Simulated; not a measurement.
# LiHF2: single points about a listed cell

How do energy, forces, pressure and gap of LiHF2 change under moves of single atoms, further strains and shifts? Each case is one self-consistent run.

Computed with an electronic-structure code (DFT PBEsol, scalar-relativistic, plane waves, PAW, unless a step's input says otherwise).

### 1 The system as given

The structure is monoclinic, space group C2/m (No. 12). The conventional cell has a = 5.095 Å, b = 3.070 Å, c = 4.903 Å, α = 90.00°, β = 121.02°, γ = 90.00°. Li (site symmetry 2/m) is surrounded by 6 F at 2.00 to 2.04 Å. H (site symmetry 2/m) has 2 F at 1.14 Å as nearest neighbours. F (site symmetry m) is surrounded by 1 H at 1.14 Å.

Coordinates:

```
CELL_PARAMETERS angstrom
2.54750 -1.53490 0.00000
2.54750 1.53490 0.00000
-2.52694 0.00000 4.20152
ATOMIC_POSITIONS crystal
Li 0.00000 0.00000 0.00000
H 0.00000 0.00000 0.50000
F 0.20980 0.20980 0.75070
F 0.79020 0.79020 0.24930
```

The structure comes from the Materials Project (structure only).

### 2 A change within a subgroup

What differs from the listed cell: strain xx, yy, zz, yz, xz, xy = -0.1, +3.2, +2.7, +0.0, +1.1, +0.0 %; atoms moved by 0.10 Å root mean square, at most 0.11 Å.

input.yaml reads:

```yaml
crystal:
  lattice:
    - [2.5453561034, -1.5835092513, 0.0278186563]
    - [2.5453561034, 1.5835092513, 0.0278186563]
    - [-2.4789407686, 0.0, 4.2858542643]
  atoms:
    - { symbol: Li, position: [0.0147350587, 0.0147350587, 0.0268663555] }
    - { symbol: H, position: [0.0095713688, 0.0095713688, 0.5136819966] }
    - { symbol: F, position: [0.1847886428, 0.1847886428, 0.7309687718] }
    - { symbol: F, position: [0.7909049297, 0.7909049297, 0.228482876] }
basis:
  ecutwfc: 420
kpoints:
  mp_grid: { grid: [10, 10, 6] }
hamiltonian:
  xc: pbesol
scf:
  occupations: { method: gaussian, width: 0.02 }
output:
  forces: true
  stress: true
  eigenvalues: true
  populations: true
```

Output, shortened:

```text
Warning: RAYON_NUM_THREADS=1 ignored (pool sized by the plan → 1); use --threads N
[...]
Pseudopotentials: kind: paw
Pseudopotential: Li, paw, valence charge 3, recommended cutoff 420 eV (normal), Li.paw
Pseudopotential: H, paw, valence charge 1, recommended cutoff 420 eV (normal), H.paw
Pseudopotential: F, paw, valence charge 7, recommended cutoff 420 eV (normal), F.paw
Functional definition: PBEsol
[...]
Crystal: 4 atoms, lattice volume = 34.767 Å³
Basis set: ecut = 420 eV, 667 PW (Γ), exchange–correlation on 48×48×72 points (8 copies of the dense FFT grid, shifted against one another)
Bands: 13, of which v1, the nominal top of the filled ones, is band 9 counted from 1 (8 counted from 0)
Symmetry: 2 space group operations
Space group: Cm (ITA 8), of the structure as read, at distance tolerance 3.3e-5 Å
k-points: 172 of 600 (time reversal used)
[...]
SCF iter   1: F=—  HF=-1823.216973 eV  |F-HF|=—  |Δ(HF+E_count)|=         —  Δρ=1.16e-2  dr2=2.68e-2  ethr=1.77e-3  ⟨swp⟩=6.0  Hψ=11435  notcnv=0
[...]
SCF iter   6: F=-1823.209851 eV  HF=-1823.209851 eV  |F-HF|=8.72e-8  |Δ(HF+E_count)|=   1.41e-6  Δρ=1.95e-5  dr2=5.06e-8  ethr=5.56e-10  ⟨swp⟩=5.8  Hψ=10441  notcnv=0
[...]
SCF converged after 6 iterations
Free energy (F): -1823.209851 eV
[...]
E sigma→0 (E₀):  -1823.209851 eV
Fermi energy:    2.735649 eV
[...]
--- Forces (eV/Å), atoms counted from 1 ---
  atom   1  Li     0.23775584     0.00000000    -0.06658845
  atom   2  H     -0.37720487    -0.00000000    -1.16800459
  atom   3  F      0.36262976     0.00000000     1.27216052
  atom   4  F     -0.22316025    -0.00000000    -0.03749817
[...]
--- Stress (GPa, compression-positive) ---
        0.840688       0.000000      -0.922047
        0.000000      -2.538351       0.000000
       -0.922043       0.000000       5.408427
  P = ⅓ Tr σ = 1.2369 GPa (12.369 kbar)
--- Band table (eV; the first three rows and the last of 172) ---
  k-point 0: bands = ["-41.3546", "-22.5915", "-20.4778", "-6.9146", "-2.1268", "-2.0447", "-1.4890", "-1.3545", "-1.3520", "6.7033", "11.2493", "15.3299", "16.9612"]
[...]
--- Löwdin populations: 4 sites ---
  site symbol       q [e]
     0     Li      2.2176
     1      H      0.5563
     2      F      7.5009
     3      F      7.6281
  spilling = 0.005396 (of n_electrons = 18.000000)
```

Run time: 6.5 s. Hardware: 1 thread of an x86-64 CPU, shared host; peak memory 0.4 GiB.

Per atom:

| atom | Löwdin electrons |
| --- | --- |
| Li1 | 2.22 |
| H2 | 0.56 |
| F3 | 7.50 |
| F4 | 7.63 |

### 3 A single atom displaced

The change: atom 4 (F) moved by 0.38 Å.

input.yaml reads:

```yaml
crystal:
  lattice:
    - [2.547496, -1.534899, 0.0]
    - [2.547496, 1.534899, 0.0]
    - [-2.526944, 0.0, 4.20152]
  atoms:
    - { symbol: Li, position: [0.0, 0.0, 0.0] }
    - { symbol: H, position: [0.0, 0.0, 0.5] }
    - { symbol: F, position: [0.209803, 0.209803, 0.750702] }
    - { symbol: F, position: [0.8637986857, 0.8637986857, 0.249298] }
basis:
  ecutwfc: 420
kpoints:
  mp_grid: { grid: [10, 10, 6] }
hamiltonian:
  xc: pbesol
scf:
  occupations: { method: gaussian, width: 0.02 }
output:
  forces: true
  stress: true
  eigenvalues: true
```

Output, shortened:

```text
Warning: RAYON_NUM_THREADS=1 ignored (pool sized by the plan → 1); use --threads N
[...]
Pseudopotentials: kind: paw
Pseudopotential: Li, paw, valence charge 3, recommended cutoff 420 eV (normal), Li.paw
Pseudopotential: H, paw, valence charge 1, recommended cutoff 420 eV (normal), H.paw
Pseudopotential: F, paw, valence charge 7, recommended cutoff 420 eV (normal), F.paw
Functional definition: PBEsol
[...]
Crystal: 4 atoms, lattice volume = 32.857 Å³
Basis set: ecut = 420 eV, 637 PW (Γ), exchange–correlation on 40×40×72 points (8 copies of the dense FFT grid, shifted against one another)
Bands: 13, of which v1, the nominal top of the filled ones, is band 9 counted from 1 (8 counted from 0)
Symmetry: 2 space group operations
Space group: Cm (ITA 8), of the structure as read, at distance tolerance 3.2e-5 Å
k-points: 172 of 600 (time reversal used)
[...]
SCF iter   6: F=-1823.001873 eV  HF=-1823.001873 eV  |F-HF|=6.55e-8  |Δ(HF+E_count)|=   1.27e-6  Δρ=1.76e-5  dr2=5.92e-8  ethr=5.56e-10  ⟨swp⟩=6.0  Hψ=10838  notcnv=0
[...]
SCF converged after 6 iterations
Free energy (F): -1823.001873 eV
[...]
E sigma→0 (E₀):  -1823.001873 eV
Fermi energy:    3.329282 eV
[...]
--- Forces (eV/Å), atoms counted from 1 ---
  atom   1  Li     0.86379611     0.00000000    -0.71000850
  atom   2  H      0.69077377    -0.00000000     0.51605656
  atom   3  F      0.08944410    -0.00000000     1.47469406
  atom   4  F     -1.64388941     0.00000000    -1.28084444
[...]
--- Stress (GPa, compression-positive) ---
        4.294004       0.000000      -2.963817
        0.000000      -0.527398      -0.000000
       -2.963818      -0.000000      22.704006
  P = ⅓ Tr σ = 8.8235 GPa (88.235 kbar)
--- Band table (eV; the first three rows and the last of 172) ---
  k-point 0: bands = ["-40.8075", "-22.2289", "-20.2763", "-6.8168", "-1.8090", "-1.4742", "-1.2057", "-1.0839", "-0.7504", "7.4090", "12.0405", "16.1467", "18.0020"]
[...]
```

Run time: 4.8 s. Hardware: 1 thread of an x86-64 CPU, shared host; peak memory 0.4 GiB.

### 4 All points side by side

| step | case | energy (meV/atom) | pressure (GPa) | largest force (eV/Å) | gap on the mesh (eV) |
| --- | --- | --- | --- | --- | --- |
| 2 | a change within a subgroup | +0.0 | 1.2 | 1.32 | 7.94 |
| 3 | a single atom displaced | +52.0 | 8.8 | 2.08 | 8.16 |

Energies are counted from step 2, with the smearing taken to zero. 

**Reading.** Among the distorted cells of the listed formula and level the largest force, 2.08 eV/Å, acts on F4 in step 3. Among the distorted cells of the listed formula and level the gap runs from 7.94 eV to 8.16 eV.

These are semilocal Kohn-Sham gaps, which aren't the measured quantity. Such gaps usually fall short of the measured ones.
